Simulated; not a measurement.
# C2H8ClNO2Zr: a spread of methods and bases

How do the results and run time of C2H8ClNO2Zr respond when the settings are drawn wide?

Computed with an electronic-structure code, Gaussian basis. Level: the settings change from run to run.

### Step 1. The molecule

The geometry comes from an earlier relaxation with PBE0-D4 in a triple-zeta def2 set; it is a stationary point, not always the lowest conformer. Zr takes a core potential in def2 sets; no spin-orbit term is included.

15 atoms, charge 0, spin multiplicity 1.

Atoms are counted from 1 here; the program's logs count them from 0.

Bond lengths: C1–O2 1.390 Å, C1–H8 1.095 Å, C1–H9 1.095 Å, C1–H10 1.095 Å, O2–Zr3 1.907 Å, Zr3–N4 2.031 Å, Zr3–Cl5 2.394 Å, Zr3–O6 1.907 Å, N4–H11 1.011 Å, N4–H12 1.011 Å, O6–C7 1.390 Å, C7–H13 1.095 Å, C7–H14 1.095 Å, C7–H15 1.095 Å. Angles: O2–C1–H8 110.3°, O2–C1–H9 110.8°, O2–C1–H10 110.3°, H8–C1–H9 108.5°, H8–C1–H10 108.5°, H9–C1–H10 108.4°, C1–O2–Zr3 172.4°, O2–Zr3–N4 107.2°, O2–Zr3–Cl5 108.4°, O2–Zr3–O6 114.8°, N4–Zr3–Cl5 110.8°, N4–Zr3–O6 107.3°, Cl5–Zr3–O6 108.4°, Zr3–N4–H11 125.6°, Zr3–N4–H12 125.6°, H11–N4–H12 108.8°, Zr3–O6–C7 172.9°, O6–C7–H13 110.3° and more.

Coordinates:

```mol
C2H8ClNO2Zr
  3D, bonds by distance, orders not assigned

 15 14  0  0  0  0  0  0  0  0999 V2000
   -0.9149   -2.6781   -0.5906 C   0  0
   -0.3820   -1.4023   -0.7347 O   0  0
    0.1585    0.4262   -0.7838 Zr  0  0
    2.1517    0.4534   -1.1709 N   0  0
   -1.0602    1.5291   -2.5244 Cl  0  0
   -0.1151    1.3841    0.8426 O   0  0
   -0.4594    1.9893    2.0457 C   0  0
   -1.6776   -2.8601   -1.3543 H   0  0
   -1.3749   -2.7983    0.3957 H   0  0
   -0.1287   -3.4322   -0.6994 H   0  0
    2.7985    1.1727   -0.8781 H   0  0
    2.6625   -0.2561   -1.6779 H   0  0
   -1.0053    2.9198    1.8602 H   0  0
    0.4402    2.2241    2.6238 H   0  0
   -1.0934    1.3286    2.6460 H   0  0
  1  2  8  0
  2  3  8  0
  3  4  8  0
  3  5  8  0
  3  6  8  0
  6  7  8  0
  1  8  8  0
  1  9  8  0
  1 10  8  0
  4 11  8  0
  4 12  8  0
  7 13  8  0
  7 14  8  0
  7 15  8  0
M  END
```

### Step 2. SPW92/def2-mTZVPP

Set apart from the defaults: relativity set to scalar, high accuracy.

Input file in.yaml:

```yaml
crystal:
  periodic: [false, false, false]
  atoms:
    - {symbol: C, position_ang: [-0.914855, -2.678111, -0.590588]}
    - {symbol: O, position_ang: [-0.381988, -1.402307, -0.734654]}
    - {symbol: Zr, position_ang: [0.158477, 0.426181, -0.783848]}
    - {symbol: N, position_ang: [2.151682, 0.453392, -1.170881]}
    - {symbol: Cl, position_ang: [-1.060189, 1.529076, -2.524424]}
    - {symbol: O, position_ang: [-0.115081, 1.384054, 0.842611]}
    - {symbol: C, position_ang: [-0.459395, 1.989279, 2.045677]}
    - {symbol: H, position_ang: [-1.677636, -2.860097, -1.354259]}
    - {symbol: H, position_ang: [-1.374901, -2.798343, 0.395676]}
    - {symbol: H, position_ang: [-0.128674, -3.432169, -0.699353]}
    - {symbol: H, position_ang: [2.798474, 1.172681, -0.878084]}
    - {symbol: H, position_ang: [2.662545, -0.256115, -1.677884]}
    - {symbol: H, position_ang: [-1.005284, 2.919794, 1.860210]}
    - {symbol: H, position_ang: [0.440248, 2.224073, 2.623825]}
    - {symbol: H, position_ang: [-1.093432, 1.328591, 2.645996]}
basis:
  gaussian: {orbitals: def2-mTZVPP}
hamiltonian: {xc: {name: SPW92}, pseudopotentials: {relativity: scalar}}
accuracy: high
output: {forces: true}
```

Command:

```bash
dft run in.yaml --threads 2 --pin off --events-out ev --progress --plain --max-ram 32768MiB --backend cpu
```

Log (excerpt; [...] marks lines left out):

```text
Functional definition: SPW92
  name "SPW92"
  cite "Dirac, Proc. Camb. Phil. Soc. 26, 376 (1930) doi:10.1017/S0305004100016108"
  cite "Slater, Phys. Rev. 81, 385 (1951) doi:10.1103/PhysRev.81.385"
  cite "Perdew & Wang, Phys. Rev. B 45, 13244 (1992) doi:10.1103/PhysRevB.45.13244"
[...]
4456 factors; integrals over basis functions are off by at most 7.8e-8 eV
[...]
mean field -21533.70923513 eV, -791.3492183185 hartree, gradient 7.2e-8 eV, S^2 0.000000; 0 other end points of the search recorded, 0 dependent functions left out
[...]
reference -21533.70924334 eV, -791.3492186203 hartree; 36, 36 occupied and 174, 174 virtual orbitals, 4456 factors
Total energy: -21533.70924334 eV, -791.3492186203 hartree
Relativity: scalar
Atom 0 at    -0.914855    -2.678111    -0.590588 Å, force     0.172957     0.487008    -0.017405 eV/Å
Atom 1 at    -0.381988    -1.402307    -0.734654 Å, force    -0.062649    -0.408650    -0.025181 eV/Å
Atom 2 at     0.158477     0.426181    -0.783848 Å, force    -0.054730     0.139277    -0.238706 eV/Å
Atom 3 at     2.151682     0.453392    -1.170881 Å, force    -0.470087    -0.007548     0.092778 eV/Å
Atom 4 at    -1.060189     1.529076    -2.524424 Å, force     0.033336    -0.021762     0.032960 eV/Å
Atom 5 at    -0.115081     1.384054     0.842611 Å, force     0.000358     0.237082     0.342196 eV/Å
Atom 6 at    -0.459395     1.989279     2.045677 Å, force     0.097210    -0.256350    -0.437439 eV/Å
Atom 7 at    -1.677636    -2.860097    -1.354259 Å, force    -0.245512    -0.058170    -0.250607 eV/Å
Atom 8 at    -1.374901    -2.798343     0.395676 Å, force    -0.148218    -0.043156     0.312316 eV/Å
Atom 9 at    -0.128674    -3.432169    -0.699353 Å, force     0.252885    -0.243607    -0.037245 eV/Å
Atom 10 at     2.798474     1.172681    -0.878084 Å, force     0.292313     0.381240     0.167369 eV/Å
Atom 11 at     2.662545    -0.256115    -1.677884 Å, force     0.220053    -0.379243    -0.258170 eV/Å
Atom 12 at    -1.005284     2.919794     1.860210 Å, force    -0.174799     0.301202    -0.061494 eV/Å
Atom 13 at     0.440248     2.224073     2.623825 Å, force     0.287881     0.077951     0.184550 eV/Å
Atom 14 at    -1.093432     1.328591     2.645996 Å, force    -0.200998    -0.205275     0.194080 eV/Å
Dipole moment:     0.260861    -0.389733     0.647464 e Å
```

It took 29 s on 2 threads of AMD EPYC 7R13, shared host; peak memory 1.2 GiB.

Largest force 0.517 eV/Å, dipole 3.84 D.

### Step 3. B3LYP/def2-TZVPP

Options: D4 dispersion, the search for lower states set to off.

in.yaml, as its differences from that of step 2:

```diff
@@ -19,5 +19,5 @@
 basis:
-  gaussian: {orbitals: def2-mTZVPP}
-hamiltonian: {xc: {name: SPW92}, pseudopotentials: {relativity: scalar}}
-accuracy: high
+  gaussian: {orbitals: def2-TZVPP}
+hamiltonian: {xc: {name: B3LYP}, dispersion: d4}
+scf: {lower_state_search: off}
 output: {forces: true}
```

Command:

```bash
dft run in.yaml --threads 2 --pin off --events-out ev --progress --plain --max-ram 32768MiB --backend cuda --devices 0, --max-vram 18GiB
```

Log (excerpt; [...] marks lines left out):

```text
Functional definition: B3LYP
  name "B3LYP"
  cite "Stephens, Devlin, Chabalowski & Frisch, J. Phys. Chem. 98, 11623 (1994) doi:10.1021/j100096a001"
  cite "Becke, Phys. Rev. A 38, 3098 (1988) doi:10.1103/PhysRevA.38.3098"
  cite "Lee, Yang & Parr, Phys. Rev. B 37, 785 (1988) doi:10.1103/PhysRevB.37.785"
  cite "Vosko, Wilk & Nusair, Can. J. Phys. 58, 1200 (1980) doi:10.1139/p80-159"
[...]
1948 factors; their error is unknown
[...]
mean field -21603.29673972 eV, -793.9065119442 hartree, gradient 3.9e-6 eV, S^2 0.000000; 0 other end points of the search recorded, 0 dependent functions left out
[...]
reference -21603.29714189 eV, -793.9065267237 hartree; 36, 36 occupied and 329, 329 virtual orbitals, 1948 factors
Total energy: -21603.82279317 eV, -793.9258440520 hartree
Atom 0 at    -0.914855    -2.678111    -0.590588 Å, force    -0.127103    -0.319912     0.029273 eV/Å
[...]
Atom 7 at    -1.677636    -2.860097    -1.354259 Å, force     0.032026    -0.003581     0.038155 eV/Å
Atom 8 at    -1.374901    -2.798343     0.395676 Å, force     0.017402    -0.005284    -0.045946 eV/Å
Atom 9 at    -0.128674    -3.432169    -0.699353 Å, force    -0.043152     0.023024     0.007097 eV/Å
Atom 10 at     2.798474     1.172681    -0.878084 Å, force     0.029417    -0.001403    -0.008597 eV/Å
Atom 11 at     2.662545    -0.256115    -1.677884 Å, force     0.029889     0.003701    -0.005787 eV/Å
Atom 12 at    -1.005284     2.919794     1.860210 Å, force     0.023932    -0.041020     0.021475 eV/Å
Atom 13 at     0.440248     2.224073     2.623825 Å, force    -0.048696    -0.004992    -0.016428 eV/Å
Atom 14 at    -1.093432     1.328591     2.645996 Å, force     0.028956     0.037692    -0.018708 eV/Å
Dipole moment:     0.258888    -0.361389     0.597467 e Å
Checks for a lower state left out: stability, starts, cluster_reference, orbital_swaps, neighbouring_geometries, increment
```

Wall time 21 s (1 × H100 (card shared with other runs) with 2 threads of AMD EPYC 7R13, shared host); peak host memory 2.1 GiB.

Largest force 0.346 eV/Å, dipole 3.58 D.

### Step 4. wB97X-V/x2c-TZVPPall

This run has unrestricted orbitals.

in.yaml, as its differences from that of step 3:

```diff
@@ -19,5 +19,4 @@
 basis:
-  gaussian: {orbitals: def2-TZVPP}
-hamiltonian: {xc: {name: B3LYP}, dispersion: d4}
-scf: {lower_state_search: off}
-output: {forces: true}
+  gaussian: {orbitals: x2c-TZVPPall}
+magnetization: {spin_polarized: true, initial_magnetization: 0}
+hamiltonian: {xc: {name: wB97X-V}}
```

Launched as before.

Log (excerpt; [...] marks lines left out):

```text
Functional definition: wB97X-V
  name "wB97X-V"
  cite "Mardirossian & Head-Gordon, Phys. Chem. Chem. Phys. 16, 9904 (2014) doi:10.1039/C3CP54374A"
  cite "Becke, J. Chem. Phys. 107, 8554 (1997) doi:10.1063/1.475007"
  cite "Vydrov & Van Voorhis, J. Chem. Phys. 133, 244103 (2010) doi:10.1063/1.3521275"
[...]
      + integral(e_c_pw_opposite_spin*poly(b97_u_opposite, cos0, cos1)) + vv10(b, c)
2178 factors; their error is unknown
460 factors; integrals over basis functions are off by at most 1.4e-5 eV
[...]
mean field -118271.76868506 eV, -4346.4073316919 hartree, gradient 7.3e-5 eV, S^2 0.000000; 0 other end points of the search recorded, 0 dependent functions left out
reference -118271.76868127 eV, -4346.4073315527 hartree; 50, 50 occupied and 338, 338 virtual orbitals, 2178 factors
Total energy: -118271.76868127 eV, -4346.4073315527 hartree
Relativity: scalar
```

Wall time 22 s (1 × H100 (card shared with other runs) with 2 threads of AMD EPYC 7R13, shared host); peak host memory 1.2 GiB.

⟨S²⟩ 0.000.

### Step 5. SVWN5/def2-TZVPP

Set apart from the defaults: atoms shaken by 0.08 Å.

Input file in.yaml:

```yaml
crystal:
  periodic: [false, false, false]
  atoms:
    - {symbol: C, position_ang: [-0.879680, -2.608619, -0.561932]}
    - {symbol: O, position_ang: [-0.444294, -1.423068, -0.713322]}
    - {symbol: Zr, position_ang: [0.180703, 0.441524, -0.720646]}
    - {symbol: N, position_ang: [2.063740, 0.532591, -1.119057]}
    - {symbol: Cl, position_ang: [-0.934084, 1.440155, -2.440666]}
    - {symbol: O, position_ang: [-0.175754, 1.503805, 0.834073]}
    - {symbol: C, position_ang: [-0.462144, 2.018836, 2.042413]}
    - {symbol: H, position_ang: [-1.646607, -2.825361, -1.384931]}
    - {symbol: H, position_ang: [-1.474741, -2.762302, 0.431184]}
    - {symbol: H, position_ang: [-0.130308, -3.359088, -0.679744]}
    - {symbol: H, position_ang: [2.680776, 1.179642, -0.969085]}
    - {symbol: H, position_ang: [2.668477, -0.390370, -1.449219]}
    - {symbol: H, position_ang: [-0.951916, 2.932764, 1.902515]}
    - {symbol: H, position_ang: [0.454601, 2.095037, 2.761384]}
    - {symbol: H, position_ang: [-1.136472, 1.253905, 2.616745]}
basis:
  gaussian: {orbitals: def2-TZVPP}
hamiltonian: {xc: {name: SVWN5}}
```

The command is unchanged.

Log:

```text
Functional definition: SVWN5
  name "SVWN5"
  cite "Dirac, Proc. Camb. Phil. Soc. 26, 376 (1930) doi:10.1017/S0305004100016108"
  cite "Slater, Phys. Rev. 81, 385 (1951) doi:10.1103/PhysRev.81.385"
  cite "Vosko, Wilk & Nusair, Can. J. Phys. 58, 1200 (1980) doi:10.1139/p80-159"
  exchange = slater_x
  correlation = vwn5_c
1895 factors; their error is unknown
mean field evaluation 1: about -21464.6404 eV, gradient 1.3e2 eV
mean field evaluation 2: about -21240.1804 eV, gradient 3.3e2 eV
mean field evaluation 4: about -21492.2925 eV, gradient 4.2e1 eV
mean field evaluation 8: about -21495.7088 eV, gradient 8.4e-1 eV
mean field evaluation 16: about -21495.6781 eV, gradient 5.6e-3 eV
mean field -21495.67814132 eV, -789.9516013997 hartree, gradient 7.1e-5 eV, S^2 0.000000; 0 other end points of the search recorded, 0 dependent functions left out
reference -21495.67821575 eV, -789.9516041349 hartree; 36, 36 occupied and 329, 329 virtual orbitals, 1895 factors
Total energy: -21495.67821575 eV, -789.9516041349 hartree
```

It took 23 s on 1 × H100 (card shared with other runs) with 2 threads of AMD EPYC 7R13, shared host.

### Step 6. r2SCAN/ANO-RCC-VTZP

This run has coordinates scaled by 0.96, D3(BJ) dispersion, high accuracy.

Input file in.yaml:

```yaml
crystal:
  periodic: [false, false, false]
  atoms:
    - {symbol: C, position_ang: [-0.878261, -2.570986, -0.566964]}
    - {symbol: O, position_ang: [-0.366708, -1.346215, -0.705268]}
    - {symbol: Zr, position_ang: [0.152138, 0.409134, -0.752494]}
    - {symbol: N, position_ang: [2.065615, 0.435257, -1.124046]}
    - {symbol: Cl, position_ang: [-1.017782, 1.467913, -2.423447]}
    - {symbol: O, position_ang: [-0.110478, 1.328692, 0.808907]}
    - {symbol: C, position_ang: [-0.441020, 1.909708, 1.963850]}
    - {symbol: H, position_ang: [-1.610531, -2.745693, -1.300089]}
    - {symbol: H, position_ang: [-1.319905, -2.686409, 0.379849]}
    - {symbol: H, position_ang: [-0.123527, -3.294883, -0.671379]}
    - {symbol: H, position_ang: [2.686535, 1.125774, -0.842960]}
    - {symbol: H, position_ang: [2.556043, -0.245870, -1.610769]}
    - {symbol: H, position_ang: [-0.965073, 2.803002, 1.785802]}
    - {symbol: H, position_ang: [0.422638, 2.135110, 2.518872]}
    - {symbol: H, position_ang: [-1.049695, 1.275448, 2.540156]}
basis:
  gaussian: {orbitals: ANO-RCC-VTZP}
hamiltonian: {xc: {name: r2SCAN}, dispersion: d3bj}
accuracy: high
output: {forces: true}
```

The command is unchanged.

Log (excerpt; [...] marks lines left out):

```text
Warning: the engine holds no damping parameters fitted to this dispersion correction and functional, so the run takes those fitted to r2scan beside the three-body term, which d3bj leaves out (hamiltonian.dispersion, under Limitations)
Functional definition: r2SCAN
  name "r2SCAN"
  cite "Furness, Kaplan, Ning, Perdew & Sun, J. Phys. Chem. Lett. 11, 8208 (2020) doi:10.1021/acs.jpclett.0c02405"
  cite "Furness, Kaplan, Ning, Perdew & Sun, J. Phys. Chem. Lett. 11, 9248 (2020) doi:10.1021/acs.jpclett.0c03077"
  parent r2scan
[...]
7010 factors; integrals over basis functions are off by at most 4.6e-9 eV
[...]
mean field -118275.28971656 eV, -4346.5367272129 hartree, gradient 6.5e-8 eV, S^2 0.000000; 0 other end points of the search recorded, 0 dependent functions left out
[...]
reference -118275.28972014 eV, -4346.5367273444 hartree; 50, 50 occupied and 314, 314 virtual orbitals, 7010 factors
Total energy: -118275.39308733 eV, -4346.5405260184 hartree
Relativity: scalar
[...]
Atom 4 at    -1.017782     1.467913    -2.423447 Å, force    -0.960754     0.859136    -1.353674 eV/Å
Atom 5 at    -0.110478     1.328692     0.808907 Å, force     0.292327     0.165110     0.015292 eV/Å
Atom 6 at    -0.441020     1.909708     1.963850 Å, force    -0.226466     0.425148     0.836595 eV/Å
Atom 7 at    -1.610531    -2.745693    -1.300089 Å, force    -1.185548    -0.402610    -1.120504 eV/Å
Atom 8 at    -1.319905    -2.686409     0.379849 Å, force    -0.736515    -0.308506     1.474848 eV/Å
Atom 9 at    -0.123527    -3.294883    -0.671379 Å, force     1.108203    -1.255127    -0.147678 eV/Å
Atom 10 at     2.686535     1.125774    -0.842960 Å, force     1.366900     1.490679     0.598088 eV/Å
Atom 11 at     2.556043    -0.245870    -1.610769 Å, force     1.085619    -1.467089    -1.057291 eV/Å
Atom 12 at    -0.965073     2.803002     1.785802 Å, force    -0.843307     1.442870    -0.149843 eV/Å
Atom 13 at     0.422638     2.135110     2.518872 Å, force     1.294796     0.414823     0.983222 eV/Å
Atom 14 at    -1.049695     1.275448     2.540156 Å, force    -0.972856    -0.914869     1.011464 eV/Å
Dipole moment:     0.264982    -0.348859     0.573982 e Å
```

It took 3 min on 1 × H100 (card shared with other runs) with 2 threads of AMD EPYC 7R13, shared host; peak host memory 2.5 GiB.

Largest force 2.109 eV/Å, dipole 3.47 D.

### Step 7. r2SCAN0/def2-SVP

Options: charge +1, multiplicity 2, a grid of angular degree 23, D3(BJ) with three-body dispersion.

Input file in.yaml:

```yaml
crystal:
  periodic: [false, false, false]
  atoms:
    - {symbol: C, position_ang: [-0.914855, -2.678111, -0.590588]}
    - {symbol: O, position_ang: [-0.381988, -1.402307, -0.734654]}
    - {symbol: Zr, position_ang: [0.158477, 0.426181, -0.783848]}
    - {symbol: N, position_ang: [2.151682, 0.453392, -1.170881]}
    - {symbol: Cl, position_ang: [-1.060189, 1.529076, -2.524424]}
    - {symbol: O, position_ang: [-0.115081, 1.384054, 0.842611]}
    - {symbol: C, position_ang: [-0.459395, 1.989279, 2.045677]}
    - {symbol: H, position_ang: [-1.677636, -2.860097, -1.354259]}
    - {symbol: H, position_ang: [-1.374901, -2.798343, 0.395676]}
    - {symbol: H, position_ang: [-0.128674, -3.432169, -0.699353]}
    - {symbol: H, position_ang: [2.798474, 1.172681, -0.878084]}
    - {symbol: H, position_ang: [2.662545, -0.256115, -1.677884]}
    - {symbol: H, position_ang: [-1.005284, 2.919794, 1.860210]}
    - {symbol: H, position_ang: [0.440248, 2.224073, 2.623825]}
    - {symbol: H, position_ang: [-1.093432, 1.328591, 2.645996]}
basis:
  gaussian: {orbitals: def2-SVP, final_grid: {core_spheres: 8, valence_spheres: 7, degree: 23}}
total_charge: 1
magnetization: {spin_polarized: true, initial_magnetization: 1}
hamiltonian: {xc: {name: r2SCAN0}, dispersion: d3bjatm}
output: {forces: true}
```

Command:

```bash
dft run in.yaml --threads 2 --pin off --events-out ev --progress --plain --max-ram 32768MiB --backend cpu
```

Log (excerpt; [...] marks lines left out):

```text
Functional definition: r2SCAN0
  name "r2SCAN0"
  cite "Bursch, Neugebauer, Ehlert & Grimme, J. Chem. Phys. 156, 134105 (2022) doi:10.1063/5.0086040"
  cite "Furness, Kaplan, Ning, Perdew & Sun, J. Phys. Chem. Lett. 11, 8208 (2020) doi:10.1021/acs.jpclett.0c02405"
  cite "Furness, Kaplan, Ning, Perdew & Sun, J. Phys. Chem. Lett. 11, 9248 (2020) doi:10.1021/acs.jpclett.0c03077"
  parent r2scan
[...]
1594 factors; integrals over basis functions are off by at most 1.5e-3 eV
[...]
mean field -21572.74843904 eV, -792.7838826007 hartree, gradient 6.1e-5 eV, S^2 0.764547; 5 other end points of the search recorded, 0 dependent functions left out
[...]
reference -21572.74847679 eV, -792.7838839879 hartree; 36, 35 occupied and 123, 124 virtual orbitals, 1594 factors
Total energy: -21572.86606542 eV, -792.7882052903 hartree
[...]
Atom 5 at    -0.115081     1.384054     0.842611 Å, force     0.660159    -0.609238    -0.912289 eV/Å
Atom 6 at    -0.459395     1.989279     2.045677 Å, force    -0.308724     0.193156     0.298965 eV/Å
Atom 7 at    -1.677636    -2.860097    -1.354259 Å, force     0.001307     0.041941    -0.078109 eV/Å
Atom 8 at    -1.374901    -2.798343     0.395676 Å, force     0.027210     0.044353     0.068949 eV/Å
Atom 9 at    -0.128674    -3.432169    -0.699353 Å, force     0.116664     0.006470    -0.021743 eV/Å
Atom 10 at     2.798474     1.172681    -0.878084 Å, force     0.556535     0.488188     0.098248 eV/Å
Atom 11 at     2.662545    -0.256115    -1.677884 Å, force     0.470747    -0.413467    -0.406887 eV/Å
Atom 12 at    -1.005284     2.919794     1.860210 Å, force     0.006412     0.037323    -0.072808 eV/Å
Atom 13 at     0.440248     2.224073     2.623825 Å, force     0.110635    -0.027824    -0.015159 eV/Å
Atom 14 at    -1.093432     1.328591     2.645996 Å, force     0.006951    -0.091434    -0.003944 eV/Å
Dipole moment:     1.307419    -0.347616     0.395661 e Å
```

Wall time 27 s (2 threads of AMD EPYC 7R13, shared host).

Largest force 5.251 eV/Å, ⟨S²⟩ 0.765.

### Step 8. wB97/def2-SVP

Set apart from the defaults: relativity set to none.

in.yaml, as its differences from that of step 7:

```diff
@@ -19,6 +19,4 @@
 basis:
-  gaussian: {orbitals: def2-SVP, final_grid: {core_spheres: 8, valence_spheres: 7, degree: 23}}
-total_charge: 1
-magnetization: {spin_polarized: true, initial_magnetization: 1}
-hamiltonian: {xc: {name: r2SCAN0}, dispersion: d3bjatm}
+  gaussian: {orbitals: def2-SVP}
+hamiltonian: {xc: {name: wB97}, pseudopotentials: {relativity: none}}
 output: {forces: true}
```

The command is unchanged.

Log (excerpt; [...] marks lines left out):

```text
Functional definition: wB97
  name "wB97"
  cite "Chai & Head-Gordon, J. Chem. Phys. 128, 084106 (2008) doi:10.1063/1.2834918"
  cite "Becke, J. Chem. Phys. 107, 8554 (1997) doi:10.1063/1.475007"
[...]
  # The coefficients of nought are those of the uniform gas.
[...]
      + integral(e_c_pw_opposite_spin*poly(b97_u_opposite, 1, cos1, cos2, cos3, cos4))
1711 factors; their error is unknown
547 factors; integrals over basis functions are off by at most 1.5e-5 eV
[...]
mean field -21586.72782272 eV, -793.2976154753 hartree, gradient 5.5e-5 eV, S^2 0.000000; 0 other end points of the search recorded, 0 dependent functions left out
[...]
reference -21586.72779773 eV, -793.2976145571 hartree; 36, 36 occupied and 123, 123 virtual orbitals, 1711 factors
Total energy: -21586.72779773 eV, -793.2976145571 hartree
[...]
Atom 5 at    -0.115081     1.384054     0.842611 Å, force    -0.009912     0.011776     0.045984 eV/Å
Atom 6 at    -0.459395     1.989279     2.045677 Å, force     0.061746    -0.048968    -0.132049 eV/Å
Atom 7 at    -1.677636    -2.860097    -1.354259 Å, force    -0.240835    -0.090214    -0.222732 eV/Å
Atom 8 at    -1.374901    -2.798343     0.395676 Å, force    -0.150301    -0.067863     0.297112 eV/Å
Atom 9 at    -0.128674    -3.432169    -0.699353 Å, force     0.213069    -0.262258    -0.027462 eV/Å
Atom 10 at     2.798474     1.172681    -0.878084 Å, force     0.268128     0.246133     0.080006 eV/Å
Atom 11 at     2.662545    -0.256115    -1.677884 Å, force     0.222495    -0.232500    -0.188163 eV/Å
Atom 12 at    -1.005284     2.919794     1.860210 Å, force    -0.170543     0.291236    -0.019630 eV/Å
Atom 13 at     0.440248     2.224073     2.623825 Å, force     0.250321     0.088783     0.206721 eV/Å
Atom 14 at    -1.093432     1.328591     2.645996 Å, force    -0.196159    -0.180420     0.207763 eV/Å
Dipole moment:     0.288167    -0.383098     0.631204 e Å
```

Run time: 17 s. Hardware: 2 threads of AMD EPYC 7R13, shared host.

Largest force 0.438 eV/Å, dipole 3.81 D.

(Continued in part 2 of 2.)
